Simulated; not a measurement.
# Ta: symmetry broken, then relaxed, part 2 of 2

Aim: for Ta, disturb the structure and relax it again.

DFT PBEsol, scalar-relativistic, plane waves, PAW. Earlier steps stand in the parts before.

## Step 7: Relaxing from there

File input.yaml:

```yaml
crystal:
  lattice:
    - [-1.7723631688, 1.2905007977, 1.7226766248]
    - [1.4619612133, -1.5676172773, 1.689391149]
    - [1.9408873399, 1.7361414485, -1.9997931045]
  atoms:
    - { symbol: Ta, position: [0.0, 0.0, 0.0] }
basis:
  ecutwfc: 420
kpoints:
  mp_grid: { grid: [14, 14, 14] }
hamiltonian:
  xc: pbesol
scf:
  occupations: { method: gaussian, width: 0.15 }
output:
  forces: true
  stress: true
  eigenvalues: true
relax:
  adjacent_minimum: "off"
  f_tol: 0.01
  max_steps: 80
  cell: { stress_tol: 0.1 }
```

Started as:

```
dft run input.yaml --threads 1 --pin off --max-ram 2560MiB --backend cpu --events-out ev --progress --plain --runs-dir out
```

The program printed:

```text
Warning: RAYON_NUM_THREADS=1 ignored (pool sized by the plan → 1); use --threads N
Engine: dft, x86_64-unknown-linux-gnu
Pseudopotentials: kind: paw
Pseudopotential: Ta, paw, valence charge 13, recommended cutoff 420 eV (normal), Ta.paw
Functional definition: PBEsol
  exchange = pbesol_x
  correlation = pbesol_c
Crystal: 1 atoms, lattice volume = 17.260 Å³
Basis set: ecut = 420 eV, 345 PW (Γ), exchange–correlation on 40×40×48 points (8 copies of the dense FFT grid, shifted against one another)
Bands: 11, of which v1, the nominal top of the filled ones, is band 7 counted from 1 (6 counted from 0)
Symmetry: 2 space group operations
Space group: P-1 (ITA 2), of the structure as read, at distance tolerance 2.6e-5 Å
k-points: 1376 of 2744
Non-local potential: Ta, projectors of the file, l = 0: 3, l = 1: 2, l = 2: 2, l = 3: 1
PAW form: soft (Blöchl's): semilocal exchange-correlation on the pseudo side does not see the compensation charge
PAW frozen core: Ta, regenerated for the run's functional, and the local potential with it (the file was generated under x = pbe(κ = 0.804, μ = 0.2195149727645171), c = pbe(β = 0.06672455060314922))
PAW one-centre angular grid: Ta, 590 points (default); XC on 64 Gauss nodes
Initial density: superposition of atomic densities (neutral atoms: chi_scale 0, normalization atom), corrected by the library's trained network
Initial wavefunctions: pseudopotential atomic-orbital guess
Functional: x = pbesol(κ = 0.804, μ = 0.12345679012345678), c = pbesol(β = 0.046)
SCF iter   1: F=—  HF=-9806.203075 eV  |F-HF|=—  |Δ(HF+E_count)|=         —  Δρ=7.90e-3  dr2=8.17e-3  ethr=1.77e-3  ⟨swp⟩=5.1  Hψ=84480  notcnv=0
preconditioner: auto → none  [metal: Δε(μ)=0.002 eV  Ē_g=8.679 eV  σ=0.150 eV  W_gap=0.01  n_scr=4 (ndim 8)  ℏωp=20.0 eV  f_vac=0.000  D(μ)=1.08/eV (n_scr^D=12)  sad-step TF]
SCF iter   2: F=—  HF=-9806.201007 eV  |F-HF|=—  |Δ(HF+E_count)|=   2.07e-3  Δρ=4.59e-3  dr2=2.96e-3  ethr=6.28e-5  ⟨swp⟩=1.0  Hψ=26185  notcnv=0
SCF iter   3: F=—  HF=-9806.200008 eV  |F-HF|=—  |Δ(HF+E_count)|=   9.99e-4  Δρ=3.44e-4  dr2=8.86e-6  ethr=2.28e-5  ⟨swp⟩=2.2  Hψ=18071  notcnv=0
SCF iter   4: F=—  HF=-9806.200006 eV  |F-HF|=—  |Δ(HF+E_count)|=   2.70e-6  Δρ=5.02e-5  dr2=1.73e-7  ethr=6.81e-8  ⟨swp⟩=2.4  Hψ=23744  notcnv=0
iter 5 did not close the SCF: its close was put off for the readings that it lacked (scf_convergence_deferred on its scf_iter line)
SCF iter   5: F=-9806.200006 eV  HF=-9806.200006 eV  |F-HF|=3.82e-9  |Δ(HF+E_count)|=   2.89e-8  Δρ=9.28e-6  dr2=8.46e-9  ethr=1.33e-9  ⟨swp⟩=2.4  Hψ=20527  notcnv=0
SCF iter   6: F=-9806.200006 eV  HF=-9806.200006 eV  |F-HF|=1.67e-10  |Δ(HF+E_count)|=   1.70e-9  Δρ=2.13e-6  dr2=3.71e-10  ethr=6.51e-11  ⟨swp⟩=2.4  Hψ=50178  notcnv=0
SCF 1 converged in 6 iterations: F = -9806.200006 eV  dr2 = 3.71e-10
relax step   1: F+E_penalty+E_count = -9806.20000582 eV  Δ(F+E_penalty+E_count) = +0.000e0 eV  max|allowed force component| = 0.000e0 eV/Å  Δτ_max = 0.0000 Å  P = +10.929 GPa  Ω = 17.260 Å³  (6 SCF iters, dr2 threshold 1.00e-7 eV, accepted)
Crystal: 1 atoms, lattice volume = 18.102 Å³
Basis set: ecut = 420 eV, 363 PW (Γ), exchange–correlation on 40×40×48 points (8 copies of the dense FFT grid, shifted against one another)
Initial density: handed on by an earlier stage of this run
Initial wavefunctions: those handed on with the density
iter 1 solved again at ethr=1.11e-4 eV; its pass at ethr=3.10e-3 eV (dr2=1.45e-2 eV) is discarded
SCF iter   1: F=—  HF=-9806.361430 eV  |F-HF|=—  |Δ(HF+E_count)|=         —  Δρ=9.20e-3  dr2=1.45e-2  ethr=1.11e-4  ⟨swp⟩=1.0  Hψ=113765  notcnv=0
preconditioner: auto → none  [metal: Δε(μ)=0.006 eV  Ē_g=8.288 eV  σ=0.150 eV  W_gap=0.02  n_scr=4 (ndim 8)  ℏωp=19.5 eV  f_vac=0.000  D(μ)=1.29/eV (n_scr^D=12)]
SCF iter   2: F=—  HF=-9806.356824 eV  |F-HF|=—  |Δ(HF+E_count)|=   4.61e-3  Δρ=2.92e-3  dr2=6.86e-4  ethr=1.11e-4  ⟨swp⟩=2.0  Hψ=18456  notcnv=0
SCF iter   3: F=—  HF=-9806.356829 eV  |F-HF|=—  |Δ(HF+E_count)|=   5.60e-6  Δρ=9.20e-4  dr2=4.81e-5  ethr=5.28e-6  ⟨swp⟩=1.1  Hψ=15617  notcnv=0
SCF iter   4: F=—  HF=-9806.356847 eV  |F-HF|=—  |Δ(HF+E_count)|=   1.81e-5  Δρ=5.44e-5  dr2=2.65e-7  ethr=3.70e-7  ⟨swp⟩=1.0  Hψ=15137  notcnv=0
SCF iter   5: F=-9806.356847 eV  HF=-9806.356847 eV  |F-HF|=3.27e-11  |Δ(HF+E_count)|=   7.90e-8  Δρ=1.05e-5  dr2=7.40e-9  ethr=7.69e-10  ⟨swp⟩=6.0  Hψ=73848  notcnv=0
SCF 2 converged in 5 iterations: F = -9806.356847 eV  dr2 = 7.40e-9
relax step   2: F+E_penalty+E_count = -9806.35684748 eV  Δ(F+E_penalty+E_count) = -1.568e-1 eV  max|allowed force component| = 0.000e0 eV/Å  Δτ_max = 0.0000 Å  P = -2.121 GPa  Ω = 18.102 Å³  energy of the carried Pulay correction = -2.969e-4 eV  (5 SCF iters, dr2 threshold 1.00e-7 eV, accepted)
Crystal: 1 atoms, lattice volume = 17.627 Å³
Basis set: ecut = 420 eV, 349 PW (Γ), exchange–correlation on 40×40×48 points (8 copies of the dense FFT grid, shifted against one another)
iter 1 solved again at ethr=4.40e-5 eV; its pass at ethr=3.10e-3 eV (dr2=5.71e-3 eV) is discarded
SCF iter   1: F=—  HF=-9806.439169 eV  |F-HF|=—  |Δ(HF+E_count)|=         —  Δρ=7.12e-3  dr2=5.86e-3  ethr=4.40e-5  ⟨swp⟩=1.0  Hψ=108287  notcnv=0
preconditioner: auto → none  [metal: Δε(μ)=0.002 eV  Ē_g=8.503 eV  σ=0.150 eV  W_gap=0.01  n_scr=2 (ndim 8)  ℏωp=19.8 eV  f_vac=0.000  D(μ)=1.32/eV (n_scr^D=12)]
SCF iter   2: F=—  HF=-9806.437441 eV  |F-HF|=—  |Δ(HF+E_count)|=   1.73e-3  Δρ=2.78e-3  dr2=4.97e-4  ethr=4.40e-5  ⟨swp⟩=1.1  Hψ=15422  notcnv=0
SCF iter   3: F=—  HF=-9806.437389 eV  |F-HF|=—  |Δ(HF+E_count)|=   5.17e-5  Δρ=6.98e-4  dr2=2.52e-5  ethr=3.82e-6  ⟨swp⟩=1.0  Hψ=15136  notcnv=0
SCF iter   4: F=—  HF=-9806.437391 eV  |F-HF|=—  |Δ(HF+E_count)|=   1.82e-6  Δρ=4.76e-5  dr2=2.70e-7  ethr=1.94e-7  ⟨swp⟩=1.0  Hψ=15230  notcnv=0
SCF iter   5: F=-9806.437391 eV  HF=-9806.437391 eV  |F-HF|=9.48e-10  |Δ(HF+E_count)|=   1.30e-8  Δρ=1.08e-5  dr2=7.22e-9  ethr=7.69e-10  ⟨swp⟩=5.8  Hψ=72767  notcnv=0
SCF 3 converged in 5 iterations: F = -9806.437391 eV  dr2 = 7.22e-9
relax step   3: F+E_penalty+E_count = -9806.43739112 eV  Δ(F+E_penalty+E_count) = -8.054e-2 eV  max|allowed force component| = 0.000e0 eV/Å  Δτ_max = 0.0000 Å  P = +1.603 GPa  Ω = 17.627 Å³  energy of the carried Pulay correction = -1.376e-4 eV  (5 SCF iters, dr2 threshold 1.00e-7 eV, accepted)
Crystal: 1 atoms, lattice volume = 17.448 Å³
Basis set: ecut = 420 eV, 347 PW (Γ), exchange–correlation on 40×40×48 points (8 copies of the dense FFT grid, shifted against one another)
iter 1 solved again at ethr=8.13e-5 eV; its pass at ethr=3.10e-3 eV (dr2=1.06e-2 eV) is discarded
SCF iter   1: F=—  HF=-9806.496014 eV  |F-HF|=—  |Δ(HF+E_count)|=         —  Δρ=9.70e-3  dr2=1.08e-2  ethr=8.13e-5  ⟨swp⟩=1.0  Hψ=109418  notcnv=0
preconditioner: auto → none  [metal: Δε(μ)=0.005 eV  Ē_g=8.590 eV  σ=0.150 eV  W_gap=0.02  n_scr=0 (ndim 8)  ℏωp=19.9 eV  f_vac=0.000  D(μ)=1.15/eV (n_scr^D=12)]
SCF iter   2: F=—  HF=-9806.492707 eV  |F-HF|=—  |Δ(HF+E_count)|=   3.31e-3  Δρ=3.71e-3  dr2=9.85e-4  ethr=8.13e-5  ⟨swp⟩=1.0  Hψ=15139  notcnv=0
SCF iter   3: F=—  HF=-9806.492538 eV  |F-HF|=—  |Δ(HF+E_count)|=   1.69e-4  Δρ=7.89e-4  dr2=3.34e-5  ethr=7.58e-6  ⟨swp⟩=1.0  Hψ=15319  notcnv=0
SCF iter   4: F=—  HF=-9806.492542 eV  |F-HF|=—  |Δ(HF+E_count)|=   3.51e-6  Δρ=5.26e-5  dr2=4.31e-7  ethr=2.57e-7  ⟨swp⟩=1.4  Hψ=16831  notcnv=0
SCF iter   5: F=-9806.492542 eV  HF=-9806.492542 eV  |F-HF|=9.30e-10  |Δ(HF+E_count)|=   1.13e-7  Δρ=1.25e-5  dr2=1.01e-8  ethr=7.69e-10  ⟨swp⟩=5.9  Hψ=73515  notcnv=0
SCF 4 converged in 5 iterations: F = -9806.492542 eV  dr2 = 1.01e-8
relax step   4: F+E_penalty+E_count = -9806.49254157 eV  Δ(F+E_penalty+E_count) = -5.515e-2 eV  max|allowed force component| = 0.000e0 eV/Å  Δτ_max = 0.0000 Å  P = +2.983 GPa  Ω = 17.448 Å³  energy of the carried Pulay correction = -7.876e-5 eV  (5 SCF iters, dr2 threshold 1.00e-7 eV, accepted)
Crystal: 1 atoms, lattice volume = 17.638 Å³
iter 1 solved again at ethr=4.13e-5 eV; its pass at ethr=3.10e-3 eV (dr2=5.37e-3 eV) is discarded
SCF iter   1: F=—  HF=-9806.509253 eV  |F-HF|=—  |Δ(HF+E_count)|=         —  Δρ=7.06e-3  dr2=5.44e-3  ethr=4.13e-5  ⟨swp⟩=1.0  Hψ=107539  notcnv=0
preconditioner: auto → none  [metal: Δε(μ)=0.002 eV  Ē_g=8.500 eV  σ=0.150 eV  W_gap=0.01  n_scr=0 (ndim 8)  ℏωp=19.8 eV  f_vac=0.000  D(μ)=1.02/eV (n_scr^D=12)]
SCF iter   2: F=—  HF=-9806.507766 eV  |F-HF|=—  |Δ(HF+E_count)|=   1.49e-3  Δρ=2.86e-3  dr2=6.20e-4  ethr=4.13e-5  ⟨swp⟩=1.0  Hψ=15136  notcnv=0
SCF iter   3: F=—  HF=-9806.507680 eV  |F-HF|=—  |Δ(HF+E_count)|=   8.64e-5  Δρ=5.46e-4  dr2=1.86e-5  ethr=4.77e-6  ⟨swp⟩=1.0  Hψ=15136  notcnv=0
SCF iter   4: F=—  HF=-9806.507681 eV  |F-HF|=—  |Δ(HF+E_count)|=   9.66e-7  Δρ=2.40e-5  dr2=6.53e-8  ethr=7.69e-10  ⟨swp⟩=5.1  Hψ=80739  notcnv=0
SCF iter   5: F=-9806.507681 eV  HF=-9806.507681 eV  |F-HF|=3.27e-11  |Δ(HF+E_count)|=   1.82e-8  Δρ=5.52e-6  dr2=1.83e-9  ethr=5.02e-10  ⟨swp⟩=2.2  Hψ=51972  notcnv=0
SCF 5 converged in 5 iterations: F = -9806.507681 eV  dr2 = 1.83e-9
relax step   5: F+E_penalty+E_count = -9806.50768076 eV  Δ(F+E_penalty+E_count) = -1.514e-2 eV  max|allowed force component| = 0.000e0 eV/Å  Δτ_max = 0.0000 Å  P = +0.482 GPa  Ω = 17.638 Å³  energy of the carried Pulay correction = -1.519e-4 eV  (5 SCF iters, dr2 threshold 1.00e-7 eV, accepted)
Crystal: 1 atoms, lattice volume = 17.680 Å³
Basis set: ecut = 420 eV, 359 PW (Γ), exchange–correlation on 40×40×48 points (8 copies of the dense FFT grid, shifted against one another)
iter 1 solved again at ethr=1.97e-6 eV; its pass at ethr=3.10e-3 eV (dr2=2.56e-4 eV) is discarded
SCF iter   1: F=—  HF=-9806.509382 eV  |F-HF|=—  |Δ(HF+E_count)|=         —  Δρ=1.73e-3  dr2=2.49e-4  ethr=1.97e-6  ⟨swp⟩=2.5  Hψ=114288  notcnv=0
preconditioner: auto → none  [metal: Δε(μ)=0.001 eV  Ē_g=8.483 eV  σ=0.150 eV  W_gap=0.00  n_scr=0 (ndim 8)  ℏωp=19.7 eV  f_vac=0.000  D(μ)=1.03/eV (n_scr^D=12)]
SCF iter   2: F=—  HF=-9806.509340 eV  |F-HF|=—  |Δ(HF+E_count)|=   4.19e-5  Δρ=8.13e-4  dr2=4.78e-5  ethr=1.92e-6  ⟨swp⟩=1.0  Hψ=15136  notcnv=0
SCF iter   3: F=—  HF=-9806.509335 eV  |F-HF|=—  |Δ(HF+E_count)|=   5.21e-6  Δρ=6.25e-5  dr2=2.78e-7  ethr=3.68e-7  ⟨swp⟩=1.0  Hψ=15136  notcnv=0
SCF iter   4: F=-9806.509335 eV  HF=-9806.509335 eV  |F-HF|=4.66e-10  |Δ(HF+E_count)|=   5.49e-9  Δρ=5.33e-6  dr2=2.10e-9  ethr=7.69e-10  ⟨swp⟩=4.9  Hψ=58760  notcnv=0
SCF 6 converged in 4 iterations: F = -9806.509335 eV  dr2 = 2.10e-9
relax step   6: F+E_penalty+E_count = -9806.50933467 eV  Δ(F+E_penalty+E_count) = -1.654e-3 eV  max|allowed force component| = 0.000e0 eV/Å  Δτ_max = 0.0000 Å  P = -0.038 GPa  Ω = 17.680 Å³  energy of the carried Pulay correction = -1.641e-4 eV  (4 SCF iters, dr2 threshold 1.00e-7 eV, accepted)
Crystal: 1 atoms, lattice volume = 17.676 Å³
Basis set: ecut = 420 eV, 369 PW (Γ), exchange–correlation on 40×40×48 points (8 copies of the dense FFT grid, shifted against one another)
iter 1 solved again at ethr=3.42e-8 eV; its pass at ethr=3.10e-3 eV (dr2=4.44e-6 eV) is discarded
SCF iter   1: F=—  HF=-9806.509367 eV  |F-HF|=—  |Δ(HF+E_count)|=         —  Δρ=2.17e-4  dr2=4.40e-6  ethr=3.42e-8  ⟨swp⟩=3.2  Hψ=106099  notcnv=0
preconditioner: auto → none  [metal: Δε(μ)=0.004 eV  Ē_g=8.483 eV  σ=0.150 eV  W_gap=0.01  n_scr=0 (ndim 8)  ℏωp=19.7 eV  f_vac=0.000  D(μ)=1.03/eV (n_scr^D=12)]
SCF iter   2: F=—  HF=-9806.509367 eV  |F-HF|=—  |Δ(HF+E_count)|=   4.83e-8  Δρ=9.71e-5  dr2=6.99e-7  ethr=3.38e-8  ⟨swp⟩=1.0  Hψ=15136  notcnv=0
SCF iter   3: F=-9806.509367 eV  HF=-9806.509367 eV  |F-HF|=2.07e-10  |Δ(HF+E_count)|=   9.86e-8  Δρ=1.23e-5  dr2=1.00e-8  ethr=7.69e-10  ⟨swp⟩=3.2  Hψ=51103  notcnv=0
SCF 7 converged in 3 iterations: F = -9806.509367 eV  dr2 = 1.00e-8
relax step   7: F+E_penalty+E_count = -9806.50936686 eV  Δ(F+E_penalty+E_count) = -3.219e-5 eV  max|allowed force component| = 0.000e0 eV/Å  Δτ_max = 0.0000 Å  P = -0.000 GPa  Ω = 17.676 Å³  energy of the carried Pulay correction = -1.633e-4 eV  (3 SCF iters, dr2 threshold 1.00e-7 eV, accepted)
Basis set: ecut = 420 eV, 369 PW (Γ), exchange–correlation on 40×40×40 points (8 copies of the dense FFT grid, shifted against one another)
Initial wavefunctions: pseudopotential atomic-orbital guess (no wavefunctions were taken with the density)
iter 1 solved again at ethr=1.11e-7 eV; its pass at ethr=3.10e-3 eV (dr2=1.44e-5 eV) is discarded
SCF iter   1: F=—  HF=-9806.510938 eV  |F-HF|=—  |Δ(HF+E_count)|=         —  Δρ=6.54e-4  dr2=3.69e-6  ethr=1.11e-7  ⟨swp⟩=3.0  Hψ=121793  notcnv=0
SCF iter   2: F=—  HF=-9806.510953 eV  |F-HF|=—  |Δ(HF+E_count)|=   1.56e-5  Δρ=3.25e-4  dr2=8.46e-7  ethr=2.84e-8  ⟨swp⟩=1.0  Hψ=15136  notcnv=0
SCF iter   3: F=—  HF=-9806.510958 eV  |F-HF|=—  |Δ(HF+E_count)|=   4.39e-6  Δρ=9.19e-6  dr2=2.05e-9  ethr=6.51e-9  ⟨swp⟩=2.0  Hψ=22490  notcnv=0
SCF iter   4: F=—  HF=-9806.510958 eV  |F-HF|=—  |Δ(HF+E_count)|=   3.73e-9  Δρ=1.09e-6  dr2=7.77e-11  ethr=1.57e-11  ⟨swp⟩=2.7  Hψ=23178  notcnv=0
SCF iter   5: F=-9806.510958 eV  HF=-9806.510958 eV  |F-HF|=1.82e-12  |Δ(HF+E_count)|=  3.64e-12  Δρ=1.23e-7  dr2=8.36e-13  ethr=1.00e-12  ⟨swp⟩=4.4  Hψ=47524  notcnv=0
SCF 8 converged in 5 iterations: F = -9806.510958 eV  dr2 = 8.36e-13
relax step   8: F+E_penalty+E_count = -9806.51095759 eV  Δ(F+E_penalty+E_count) = -1.591e-3 eV  max|allowed force component| = 0.000e0 eV/Å  Δτ_max = 0.0000 Å  P = +0.042 GPa  Ω = 17.676 Å³  stress off target by 1.21e-1 GPa  SCF on the basis re-selected at this cell (its energy is not comparable with the rows above)  (5 SCF iters)
basis re-selected at this cell: Δ(F+E_penalty+E_count) = -1.591e-3 eV, ΔP = +0.043 GPa vs the last step (what re-selecting the basis moved, of the pressure what is left beyond the Pulay correction that the steps carried, after the strain that the cell walked since its last selection, with what the two solves' SCF thresholds leave and, on support functions, any second-order correction that the steps lacked; it is no measure of the basis error at this ecutwfc). The dense FFT grid was sized anew with the basis: this SCF ran on 20×20×20 points, the steps before it on 20×20×24, so part of this shift can come from that change (see relax.cell in the input reference). This SCF's stress stands 1.21e-1 GPa from its target on what of the cell is left free (relax.cell.stress_tol is 1.00e-1 GPa) and its largest allowed force component is 0.00e0 eV/Å (relax.f_tol is 1.00e-2 eV/Å): not within both, so this SCF does not close the relaxation
iter 1 solved again at ethr=8.87e-9 eV; its pass at ethr=3.10e-3 eV (dr2=1.15e-6 eV) is discarded
SCF iter   1: F=—  HF=-9806.510960 eV  |F-HF|=—  |Δ(HF+E_count)|=         —  Δρ=1.17e-4  dr2=1.83e-6  ethr=8.87e-9  ⟨swp⟩=2.2  Hψ=99819  notcnv=0
preconditioner: auto → none  [metal: Δε(μ)=0.011 eV  Ē_g=8.481 eV  σ=0.150 eV  W_gap=0.04  n_scr=0 (ndim 8)  ℏωp=19.7 eV  f_vac=0.000  D(μ)=1.03/eV (n_scr^D=12)]
SCF iter   2: F=—  HF=-9806.510961 eV  |F-HF|=—  |Δ(HF+E_count)|=   8.15e-7  Δρ=4.03e-5  dr2=1.38e-7  ethr=8.87e-9  ⟨swp⟩=2.4  Hψ=22538  notcnv=0
SCF iter   3: F=-9806.510961 eV  HF=-9806.510961 eV  |F-HF|=3.09e-11  |Δ(HF+E_count)|=   2.70e-8  Δρ=9.33e-6  dr2=5.16e-9  ethr=2.80e-10  ⟨swp⟩=4.1  Hψ=43358  notcnv=0
SCF 9 converged in 3 iterations: F = -9806.510961 eV  dr2 = 5.16e-9
relax step   9: F+E_penalty+E_count = -9806.51096121 eV  Δ(F+E_penalty+E_count) = -3.627e-6 eV  max|allowed force component| = 0.000e0 eV/Å  Δτ_max = 0.0000 Å  P = -0.001 GPa  Ω = 17.680 Å³  energy of the carried Pulay correction = -1.191e-6 eV  (3 SCF iters, dr2 threshold 3.64e-8 eV, accepted)
iter 1 solved again at ethr=4.67e-8 eV; its pass at ethr=3.10e-3 eV (dr2=6.07e-6 eV) is discarded
SCF iter   1: F=—  HF=-9806.510962 eV  |F-HF|=—  |Δ(HF+E_count)|=         —  Δρ=9.28e-6  dr2=5.14e-9  ethr=4.67e-8  ⟨swp⟩=3.1  Hψ=127092  notcnv=0
preconditioner: auto → none  [metal: Δε(μ)=0.012 eV  Ē_g=8.481 eV  σ=0.150 eV  W_gap=0.04  n_scr=0 (ndim 8)  ℏωp=19.7 eV  f_vac=0.000  D(μ)=1.03/eV (n_scr^D=12)]
SCF iter   2: F=—  HF=-9806.510963 eV  |F-HF|=—  |Δ(HF+E_count)|=   1.37e-6  Δρ=4.56e-6  dr2=1.24e-9  ethr=3.96e-11  ⟨swp⟩=1.9  Hψ=18840  notcnv=0
SCF iter   3: F=-9806.510963 eV  HF=-9806.510963 eV  |F-HF|=3.64e-12  |Δ(HF+E_count)|=  6.37e-11  Δρ=1.37e-7  dr2=1.53e-12  ethr=1.00e-12  ⟨swp⟩=4.5  Hψ=69039  notcnv=0
SCF 10 converged in 3 iterations: F = -9806.510963 eV  dr2 = 1.53e-12
relax step  10: F+E_penalty+E_count = -9806.51096301 eV  Δ(F+E_penalty+E_count) = -1.797e-6 eV  max|allowed force component| = 0.000e0 eV/Å  Δτ_max = 0.0000 Å  P = -0.001 GPa  Ω = 17.680 Å³  stress off target by 5.19e-3 GPa  SCF on the basis re-selected at this cell (its energy is not comparable with the rows above)  (3 SCF iters)
basis re-selected at this cell: Δ(F+E_penalty+E_count) = -1.797e-6 eV, ΔP = +0.000 GPa vs the last step (what re-selecting the basis moved, of the pressure what is left beyond the Pulay correction that the steps carried, after the strain that the cell walked since its last selection, with what the two solves' SCF thresholds leave and, on support functions, any second-order correction that the steps lacked; it is no measure of the basis error at this ecutwfc). This SCF's stress stands 5.19e-3 GPa from its target on what of the cell is left free (relax.cell.stress_tol is 1.00e-1 GPa) and its largest allowed force component is 0.00e0 eV/Å (relax.f_tol is 1.00e-2 eV/Å): within both
SCF converged after 3 iterations
Free energy (F): -9806.510963 eV
Harris-Foulkes:  -9806.510963 eV  (|F-HF|=3.64e-12)
Internal energy: -9806.499414 eV  (E = F + TS)
E sigma→0 (E₀):  -9806.505189 eV
Entropy (-TS):   -0.011549 eV (-11.549 meV/atom)
Fermi energy:    18.854904 eV
--- Per-component energies (eV) ---
  E_band       = -99.992393
  E_kinetic    = 366.699144
  E_local      = -539.378775  (includes V_loc(G=0)·N_el)
  E_nonlocal   = 17.749374
  E_hartree    = 187.156365
  E_xc         = -217.154934
  E_vxc        = -204.035380  (∫ρ·V_xc dr)
  E_paw        = -8272.671176  (= ΣΔE_a)
  E_vpaw       = -115.339611  (= ΣTr[D̂ρ^β])
  E_aug_tail   = 0.000138  (compensation charges beyond the density's cutoff)
  E_ewald      = -1349.113198
  E_core_change = 0.213646  (= ΣΔE_core)
  E_smearing   = -0.011549  (= −TS)
  E_closure    = 0.000000  (closes the sum)
  Σ components = -9806.510963   (vs F -9806.510963, Δ=0.00e0)
--- Forces (eV/Å), atoms counted from 1 ---
  atom   1  Ta     0.00000000     0.00000000     0.00000000
  max |Σ_I F_I| component: 0.00e0 eV/Å
--- Stress (GPa, compression-positive) ---
       -0.001204       0.001436      -0.003773
        0.001436       0.000662      -0.003220
       -0.003773      -0.003220      -0.000965
  P = ⅓ Tr σ = -0.0005 GPa (-0.005 kbar)
--- Band table (eV; the first three rows and the last of 1376) ---
  k-point 0: bands = ["-48.1338", "-14.0502", "-14.0501", "-14.0500", "10.8873", "19.5830", "19.5836", "19.5839", "22.9204", "22.9206", "33.5770"]
  k-point 1: bands = ["-48.1276", "-14.1178", "-14.0709", "-14.0505", "11.1194", "19.4323", "19.5382", "19.8130", "22.6783", "22.9209", "33.7864"]
  k-point 2: bands = ["-48.1102", "-14.3042", "-14.1287", "-14.0516", "11.7740", "19.0371", "19.3266", "20.4897", "22.2907", "22.9430", "34.2409"]
  k-point 1375: bands = ["-47.9138", "-14.9235", "-14.9233", "-14.9233", "14.9412", "14.9412", "25.8599", "25.8603", "25.8611", "27.6443", "27.6446"]
--- Relaxed structure (8 steps of the walk, 8 accepted, 2 SCFs on fresh bases) ---
  F+E_penalty+E_count = -9806.51096301 eV   max|allowed force component| = 0.000e0 eV/Å   (the final SCF, on the basis selected at the relaxed cell)
  cell:  # Å, volume = 17.6799 Å³
    - [-1.6411049691967519, 1.6411512347482815, 1.64111676160138]
    - [1.6411736664641723, -1.6410874799143726, 1.641132009700602]
    - [1.6410808460281185, 1.6410586703294148, -1.6410621666877043]
  atoms:
    - { symbol: Ta, position: [0.0, 0.0, 0.0] }
```

It took 85 s on 1 thread of Intel Xeon 6975P-C (Granite Rapids), shared host; peak memory 0.65 GiB.

Relaxation path:

```
step  energy from step 1 (eV/cell)  largest force component (eV/Å)  pressure (GPa)  volume (Å³)
   1                        0.0000                          0.0000           10.93        17.26
   2                       -0.1568                          0.0000           -2.12        18.10
   3                       -0.2374                          0.0000            1.60        17.63
   4                       -0.2925                          0.0000            2.98        17.45
   5                       -0.3077                          0.0000            0.48        17.64
   6                       -0.3093                          0.0000           -0.04        17.68
   7                       -0.3094                          0.0000            0.00        17.68
   8                       -0.3110                          0.0000            0.04        17.68
   9                       -0.3110                          0.0000            0.00        17.68
  10                       -0.3110                          0.0000            0.00        17.68
```

Step 1 is the start. Steps 8, 10 each repeat the geometry before them on a plane-wave basis chosen anew, so the energy can jump there without any move.

|  | before | after | change |
| --- | --- | --- | --- |
| a (Å) | 2.788 | 2.843 | +1.9 % |
| b (Å) | 2.729 | 2.843 | +4.2 % |
| c (Å) | 3.283 | 2.842 | -13.4 % |
| α (°) | 111.35 | 109.47 | -1.7 % |
| β (°) | 120.49 | 109.47 | -9.1 % |
| γ (°) | 102.94 | 109.47 | +6.3 % |
| volume (Å³/atom) | 17.26 | 17.68 | +2.4 % |
| shortest distance (Å) | 2.604 | 2.842 | +9.1 % |
| space group (0.01 Å) | P-1 | Im-3m | changed |

## Step 8: Results

The summary covers parts 1 to 2. Changes of volume or cell count from the first structure of part 1.

| quantity | value |
| --- | --- |
| cost of the disturbance | 310.9 meV/atom |
| end of the relaxation, from the reference | -0.0 meV/atom |
| final space group | Im-3m (tolerance 0.05 Å; reference Im-3m) |
| volume change | +0.16 % |
| step 5, run with an altered structure (against step 4) | converged, 8 SCF cycles; not a sound result |

What this shows: It comes back to the reference (within 1.5 meV/atom), so the structure resists this disturbance. The runs treat Ta without spin-orbit coupling.
